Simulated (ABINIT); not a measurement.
The system is Si.

```
CELL_PARAMETERS angstrom
0.00000 2.72185 2.72185
2.72185 0.00000 2.72185
2.72185 2.72185 0.00000
ATOMIC_POSITIONS crystal
Si 0.50000 0.50000 0.50000
Si 0.75000 0.75000 0.75000
```

Base run:

```yaml
Program: ABINIT 10.8.3 (patched build)
Functional: LDA
Potentials_or_basis: PseudoDojo NC SR LDA v0.4.1 standard
Cutoff: 381 eV
k_mesh: 6 × 6 × 6
Occupations: fermi-dirac, width 0.05 eV
Spin: no spin polarisation
```

Its results: band gap on the k mesh 0.63 eV, indirect (least direct gap 2.53 eV); pressure -2.5 GPa.

Task: The run is repeated on the same cell with these changes: functional from LDA to PBE; potentials or basis from PseudoDojo NC SR LDA v0.4.1 standard to PseudoDojo NC SR PBE v0.4.1 standard. What comes out?

Result: Band gap on the k mesh 0.72 eV, indirect (least direct gap 2.55 eV); pressure 1.3 GPa.

A k mesh can miss the band edges.

Time and hardware: of two timed runs behind this (inputs of 2 atoms), the shorter needed 1.9 s of wall time and the longer 2.6 s, on one thread of Arm Neoverse V1 or Intel Xeon 6975P-C (Granite Rapids). The hosts were shared with other jobs, which can slow a run.
